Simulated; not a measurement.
# MoHO (doublet): PBE, BLYP, r2SCAN, PBE0, B3LYP over vertical spin and charge gaps and displaced geometries, def2-SVP, part 2 of 3

The steps go on from the part before.

### 12 r2SCAN, charge 0, quartet

Input file in.yaml:

```yaml
crystal:
  periodic: [false, false, false]
  atoms:
    - {symbol: Mo, position_ang: [0.000000, -0.033589, 0.225249]}
    - {symbol: O, position_ang: [0.000000, 0.106921, -1.414198]}
    - {symbol: H, position_ang: [0.000000, 1.499931, 1.007894]}
basis:
  gaussian: {orbitals: def2-SVP}
magnetization: {spin_polarized: true, initial_magnetization: 3}
hamiltonian: {xc: {name: r2SCAN}}
```

Run with:

```bash
$ dft run in.yaml --threads 1 --pin off --events-out ev --progress --plain --max-ram 2393MiB
```

The program printed (excerpt; [...] marks lines left out):

```text
Functional definition: r2SCAN
  name "r2SCAN"
  cite "Furness, Kaplan, Ning, Perdew & Sun, J. Phys. Chem. Lett. 11, 8208 (2020) doi:10.1021/acs.jpclett.0c02405"
  cite "Furness, Kaplan, Ning, Perdew & Sun, J. Phys. Chem. Lett. 11, 9248 (2020) doi:10.1021/acs.jpclett.0c03077"
  parent r2scan
[...]
504 factors; their error is unknown
[...]
mean field -3915.83684141 eV, -143.9043496724 hartree, gradient 4.7e-6 eV, S^2 3.784908; 4 other end points of the search recorded, 0 dependent functions left out
reference -3915.83687035 eV, -143.9043507359 hartree; 13, 10 occupied and 37, 40 virtual orbitals, 504 factors
Total energy: -3915.83687035 eV, -143.9043507359 hartree
```

Wall time 10 s (1 thread of Arm Neoverse V1, shared host).

From the report: ⟨S²⟩ of the determinant 3.785 (pure quartet: 3.75).

From charge 0, doublet: -0.507 eV.

### 13 r2SCAN, charge 1, singlet

in.yaml, as its differences from that of step 12:

```diff
@@ -8,3 +8,4 @@
   gaussian: {orbitals: def2-SVP}
-magnetization: {spin_polarized: true, initial_magnetization: 3}
+total_charge: 1
+magnetization: {spin_polarized: true, initial_magnetization: 0}
 hamiltonian: {xc: {name: r2SCAN}}
```

The command is unchanged.

The program printed (excerpt; [...] marks lines left out):

```text
Functional definition: r2SCAN
  name "r2SCAN"
  cite "Furness, Kaplan, Ning, Perdew & Sun, J. Phys. Chem. Lett. 11, 8208 (2020) doi:10.1021/acs.jpclett.0c02405"
  cite "Furness, Kaplan, Ning, Perdew & Sun, J. Phys. Chem. Lett. 11, 9248 (2020) doi:10.1021/acs.jpclett.0c03077"
  parent r2scan
[...]
504 factors; their error is unknown
[...]
mean field -3907.48821042 eV, -143.5975431424 hartree, gradient 6.8e-6 eV, S^2 0.960422; 11 other end points of the search recorded, 0 dependent functions left out
reference -3907.48823247 eV, -143.5975439526 hartree; 11, 11 occupied and 39, 39 virtual orbitals, 504 factors
Total energy: -3907.48823247 eV, -143.5975439526 hartree
```

Run time: 34 s. Hardware: 1 thread of Arm Neoverse V1, shared host.

From the report: ⟨S²⟩ of the determinant 0.960 (pure singlet: 0.00). The determinant of r2SCAN (⟨S²⟩ 0.96) is far from a pure spin state, so its energy mixes those of several spin states; that is harmless only where they are near-degenerate.

From charge 0, doublet: +7.842 eV.

### 14 r2SCAN, charge 1, triplet

in.yaml, as its differences from that of step 13:

```diff
@@ -9,3 +9,4 @@
 total_charge: 1
-magnetization: {spin_polarized: true, initial_magnetization: 0}
+magnetization: {spin_polarized: true, initial_magnetization: 2}
 hamiltonian: {xc: {name: r2SCAN}}
+output: {forces: true}
```

Launched as before.

The program printed:

```text
Functional definition: r2SCAN
  name "r2SCAN"
  cite "Furness, Kaplan, Ning, Perdew & Sun, J. Phys. Chem. Lett. 11, 8208 (2020) doi:10.1021/acs.jpclett.0c02405"
  cite "Furness, Kaplan, Ning, Perdew & Sun, J. Phys. Chem. Lett. 11, 9248 (2020) doi:10.1021/acs.jpclett.0c03077"
  parent r2scan
  parameter k0 = 0.174
  parameter k1 = 0.065
  parameter a1 = 4.9479
  exchange = r2scan_x(k0 = k0, k1 = k1, a1 = a1)
  correlation = r2scan_c
504 factors; their error is unknown
mean field evaluation 1: about -3883.7658 eV, gradient 7.6e1 eV
mean field evaluation 2: about -3622.0551 eV, gradient 1.9e2 eV
mean field evaluation 4: about -3902.5605 eV, gradient 3.2e1 eV
mean field evaluation 8: about -3907.7885 eV, gradient 2.6e-1 eV
mean field evaluation 16: about -3907.7704 eV, gradient 4.5e-3 eV
mean field evaluation 32: about -3907.7704 eV, gradient 1.3e-5 eV
mean field -3907.77041898 eV, -143.6079141154 hartree, gradient 5.0e-5 eV, S^2 2.057917; 3 other end points of the search recorded, 0 dependent functions left out
the calculation of the forces begins
reference -3907.77044140 eV, -143.6079149397 hartree; 12, 10 occupied and 38, 40 virtual orbitals, 504 factors
Total energy: -3907.77044140 eV, -143.6079149397 hartree
Atom 0 at     0.000000    -0.033589     0.225249 Å, force    -0.000000    -0.110462    -0.819023 eV/Å
Atom 1 at     0.000000     0.106921    -1.414198 Å, force     0.000000     0.273808     1.315659 eV/Å
Atom 2 at     0.000000     1.499931     1.007894 Å, force     0.000000    -0.163347    -0.496636 eV/Å
Dipole moment:    -0.000000    -0.509925     0.656483 e Å
```

It took 7 s on 1 thread of Arm Neoverse V1, shared host.

From the report: ⟨S²⟩ of the determinant 2.058 (pure triplet: 2.00).

From charge 0, doublet: +7.559 eV.

### 15 r2SCAN, displaced geometry v1

Input file in.yaml:

```yaml
crystal:
  periodic: [false, false, false]
  atoms:
    - {symbol: Mo, position_ang: [-0.000303, -0.031687, 0.227309]}
    - {symbol: O, position_ang: [-0.001136, 0.092680, -1.423291]}
    - {symbol: H, position_ang: [0.046828, 1.545000, 0.956188]}
basis:
  gaussian: {orbitals: def2-SVP}
magnetization: {spin_polarized: true, initial_magnetization: 1}
hamiltonian: {xc: {name: r2SCAN}}
```

The command is unchanged.

The program printed (excerpt; [...] marks lines left out):

```text
Functional definition: r2SCAN
  name "r2SCAN"
  cite "Furness, Kaplan, Ning, Perdew & Sun, J. Phys. Chem. Lett. 11, 8208 (2020) doi:10.1021/acs.jpclett.0c02405"
  cite "Furness, Kaplan, Ning, Perdew & Sun, J. Phys. Chem. Lett. 11, 9248 (2020) doi:10.1021/acs.jpclett.0c03077"
  parent r2scan
[...]
504 factors; their error is unknown
[...]
mean field -3915.33037558 eV, -143.8857373962 hartree, gradient 2.5e-6 eV, S^2 1.547232; 8 other end points of the search recorded, 0 dependent functions left out
reference -3915.33040515 eV, -143.8857384829 hartree; 12, 11 occupied and 38, 39 virtual orbitals, 504 factors
Total energy: -3915.33040515 eV, -143.8857384829 hartree
```

It took 45 s on 1 thread of Arm Neoverse V1, shared host.

From the report: ⟨S²⟩ of the determinant 1.547 (pure doublet: 0.75). The determinant of r2SCAN (⟨S²⟩ 1.55) is far from a pure spin state, so its energy mixes those of several spin states; that is harmless only where they are near-degenerate.

From charge 0, doublet: -0.001 eV.

### 16 r2SCAN, displaced geometry v2

Input file in.yaml:

```yaml
crystal:
  periodic: [false, false, false]
  atoms:
    - {symbol: Mo, position_ang: [0.024143, -0.034560, 0.223577]}
    - {symbol: O, position_ang: [-0.140732, 0.114323, -1.404277]}
    - {symbol: H, position_ang: [-0.064111, 1.474910, 1.009635]}
basis:
  gaussian: {orbitals: def2-SVP}
magnetization: {spin_polarized: true, initial_magnetization: 1}
hamiltonian: {xc: {name: r2SCAN}}
```

Launched as before.

The program printed (excerpt; [...] marks lines left out):

```text
Functional definition: r2SCAN
  name "r2SCAN"
  cite "Furness, Kaplan, Ning, Perdew & Sun, J. Phys. Chem. Lett. 11, 8208 (2020) doi:10.1021/acs.jpclett.0c02405"
  cite "Furness, Kaplan, Ning, Perdew & Sun, J. Phys. Chem. Lett. 11, 9248 (2020) doi:10.1021/acs.jpclett.0c03077"
  parent r2scan
[...]
504 factors; their error is unknown
[...]
mean field -3915.32578312 eV, -143.8855686266 hartree, gradient 5.9e-6 eV, S^2 1.542974; 8 other end points of the search recorded, 0 dependent functions left out
reference -3915.32581270 eV, -143.8855697135 hartree; 12, 11 occupied and 38, 39 virtual orbitals, 504 factors
Total energy: -3915.32581270 eV, -143.8855697135 hartree
```

It took 44 s on 1 thread of Arm Neoverse V1, shared host.

From the report: ⟨S²⟩ of the determinant 1.543 (pure doublet: 0.75). The determinant of r2SCAN (⟨S²⟩ 1.54) is far from a pure spin state, so its energy mixes those of several spin states; that is harmless only where they are near-degenerate.

From charge 0, doublet: +0.004 eV.

### 17 PBE0, charge 0, doublet

Input file in.yaml:

```yaml
crystal:
  periodic: [false, false, false]
  atoms:
    - {symbol: Mo, position_ang: [0.000000, -0.033589, 0.225249]}
    - {symbol: O, position_ang: [0.000000, 0.106921, -1.414198]}
    - {symbol: H, position_ang: [0.000000, 1.499931, 1.007894]}
basis:
  gaussian: {orbitals: def2-SVP}
magnetization: {spin_polarized: true, initial_magnetization: 1}
hamiltonian: {xc: {name: PBE0}}
output: {forces: true, orbitals: {seedname: orbitals}}
```

Launched as before.

The program printed:

```text
Functional definition: PBE0
  name "PBE0"
  cite "Adamo & Barone, J. Chem. Phys. 110, 6158 (1999) doi:10.1063/1.478522"
  cite "Perdew, Burke & Ernzerhof, Phys. Rev. Lett. 77, 3865 (1996) doi:10.1103/PhysRevLett.77.3865"
  parent pbe
  parameter a = 0.25
  parameter kappa = 0.804
  parameter beta = 0.06672455060314922
  exchange = (1 - a)*pbe_x(kappa = kappa, mu = beta*pi^2/3) + a*exact_x
  correlation = pbe_c(beta = beta)
512 factors; integrals over basis functions are off by at most 9.5e-4 eV
mean field evaluation 1: about -3907.9260 eV, gradient 3.4e1 eV
mean field evaluation 2: about -3849.9021 eV, gradient 1.3e2 eV
mean field evaluation 4: about -3912.2361 eV, gradient 5.7e0 eV
mean field evaluation 8: about -3912.4713 eV, gradient 3.0e-1 eV
mean field evaluation 16: about -3912.4791 eV, gradient 6.2e-2 eV
mean field evaluation 32: about -3912.6708 eV, gradient 1.3e-1 eV
mean field evaluation 64: about -3912.5440 eV, gradient 6.3e-1 eV
mean field evaluation 96: about -3912.6358 eV, gradient 7.2e-1 eV
mean field -3912.67278901 eV, -143.7880728913 hartree, gradient 4.2e-6 eV, S^2 1.468811; 10 other end points of the search recorded, 0 dependent functions left out
the calculation of the forces begins
reference -3912.67282479 eV, -143.7880742062 hartree; 12, 11 occupied and 38, 39 virtual orbitals, 512 factors
Total energy: -3912.67282479 eV, -143.7880742062 hartree
Atom 0 at     0.000000    -0.033589     0.225249 Å, force     0.000001    -0.018164    -0.110485 eV/Å
Atom 1 at     0.000000     0.106921    -1.414198 Å, force    -0.000001     0.001720     0.114416 eV/Å
Atom 2 at     0.000000     1.499931     1.007894 Å, force    -0.000000     0.016444    -0.003930 eV/Å
Dipole moment:     0.015325    -0.482381     0.514769 e Å
```

Run time: 13 s. Hardware: 1 thread of Arm Neoverse V1, shared host.

From the report: ⟨S²⟩ of the determinant 1.469 (pure doublet: 0.75). The determinant of PBE0 (⟨S²⟩ 1.47) is far from a pure spin state, so its energy mixes those of several spin states; that is harmless only where they are near-degenerate.

### 18 PBE0, charge 0, quartet

in.yaml, as its differences from that of step 17:

```diff
@@ -8,4 +8,4 @@
   gaussian: {orbitals: def2-SVP}
-magnetization: {spin_polarized: true, initial_magnetization: 1}
+magnetization: {spin_polarized: true, initial_magnetization: 3}
 hamiltonian: {xc: {name: PBE0}}
-output: {forces: true, orbitals: {seedname: orbitals}}
+output: {orbitals: {seedname: orbitals}}
```

Same command.

The program printed (excerpt; [...] marks lines left out):

```text
Functional definition: PBE0
  name "PBE0"
  cite "Adamo & Barone, J. Chem. Phys. 110, 6158 (1999) doi:10.1063/1.478522"
  cite "Perdew, Burke & Ernzerhof, Phys. Rev. Lett. 77, 3865 (1996) doi:10.1103/PhysRevLett.77.3865"
  parent pbe
[...]
512 factors; integrals over basis functions are off by at most 9.5e-4 eV
[...]
mean field -3913.14384655 eV, -143.8053839365 hartree, gradient 8.2e-6 eV, S^2 3.780874; 1 other end points of the search recorded, 0 dependent functions left out
reference -3913.14388358 eV, -143.8053852972 hartree; 13, 10 occupied and 37, 40 virtual orbitals, 512 factors
Total energy: -3913.14388358 eV, -143.8053852972 hartree
```

Wall time 2.9 s (1 thread of Arm Neoverse V1, shared host).

From the report: ⟨S²⟩ of the determinant 3.781 (pure quartet: 3.75).

From charge 0, doublet: -0.471 eV.

### 19 PBE0, charge 1, singlet

in.yaml, as its differences from that of step 18:

```diff
@@ -8,3 +8,4 @@
   gaussian: {orbitals: def2-SVP}
-magnetization: {spin_polarized: true, initial_magnetization: 3}
+total_charge: 1
+magnetization: {spin_polarized: true, initial_magnetization: 0}
 hamiltonian: {xc: {name: PBE0}}
```

The command is unchanged.

The program printed (excerpt; [...] marks lines left out):

```text
Functional definition: PBE0
  name "PBE0"
  cite "Adamo & Barone, J. Chem. Phys. 110, 6158 (1999) doi:10.1063/1.478522"
  cite "Perdew, Burke & Ernzerhof, Phys. Rev. Lett. 77, 3865 (1996) doi:10.1103/PhysRevLett.77.3865"
  parent pbe
[...]
512 factors; integrals over basis functions are off by at most 9.5e-4 eV
[...]
mean field -3904.80843683 eV, -143.4990632792 hartree, gradient 7.3e-6 eV, S^2 0.938853; 8 other end points of the search recorded, 0 dependent functions left out
reference -3904.80847704 eV, -143.4990647570 hartree; 11, 11 occupied and 39, 39 virtual orbitals, 512 factors
Total energy: -3904.80847704 eV, -143.4990647570 hartree
```

Run time: 8 s. Hardware: 1 thread of Arm Neoverse V1, shared host.

From the report: ⟨S²⟩ of the determinant 0.939 (pure singlet: 0.00). The determinant of PBE0 (⟨S²⟩ 0.94) is far from a pure spin state, so its energy mixes those of several spin states; that is harmless only where they are near-degenerate.

From charge 0, doublet: +7.864 eV.

### 20 PBE0, charge 1, triplet

in.yaml, as its differences from that of step 19:

```diff
@@ -9,4 +9,4 @@
 total_charge: 1
-magnetization: {spin_polarized: true, initial_magnetization: 0}
+magnetization: {spin_polarized: true, initial_magnetization: 2}
 hamiltonian: {xc: {name: PBE0}}
-output: {orbitals: {seedname: orbitals}}
+output: {forces: true, orbitals: {seedname: orbitals}}
```

The command is unchanged.

The program printed:

```text
Functional definition: PBE0
  name "PBE0"
  cite "Adamo & Barone, J. Chem. Phys. 110, 6158 (1999) doi:10.1063/1.478522"
  cite "Perdew, Burke & Ernzerhof, Phys. Rev. Lett. 77, 3865 (1996) doi:10.1103/PhysRevLett.77.3865"
  parent pbe
  parameter a = 0.25
  parameter kappa = 0.804
  parameter beta = 0.06672455060314922
  exchange = (1 - a)*pbe_x(kappa = kappa, mu = beta*pi^2/3) + a*exact_x
  correlation = pbe_c(beta = beta)
512 factors; integrals over basis functions are off by at most 9.5e-4 eV
mean field evaluation 1: about -3883.5356 eV, gradient 7.3e1 eV
mean field evaluation 2: about -3665.5726 eV, gradient 1.8e2 eV
mean field evaluation 4: about -3903.7686 eV, gradient 1.4e1 eV
mean field evaluation 8: about -3905.0918 eV, gradient 9.2e-1 eV
mean field evaluation 16: about -3905.1258 eV, gradient 7.7e-3 eV
mean field -3905.12578437 eV, -143.5107255863 hartree, gradient 4.2e-5 eV, S^2 2.048142; 2 other end points of the search recorded, 0 dependent functions left out
the calculation of the forces begins
reference -3905.12582511 eV, -143.5107270833 hartree; 12, 10 occupied and 38, 40 virtual orbitals, 512 factors
Total energy: -3905.12582511 eV, -143.5107270833 hartree
Atom 0 at     0.000000    -0.033589     0.225249 Å, force     0.000000     0.148133    -1.845271 eV/Å
Atom 1 at     0.000000     0.106921    -1.414198 Å, force    -0.000000     0.079441     2.252756 eV/Å
Atom 2 at     0.000000     1.499931     1.007894 Å, force    -0.000000    -0.227574    -0.407485 eV/Å
Dipole moment:    -0.000000    -0.526584     0.684107 e Å
```

It took 3.2 s on 1 thread of Arm Neoverse V1, shared host.

From the report: ⟨S²⟩ of the determinant 2.048 (pure triplet: 2.00).

From charge 0, doublet: +7.547 eV.

(Continued in part 3 of 3.)
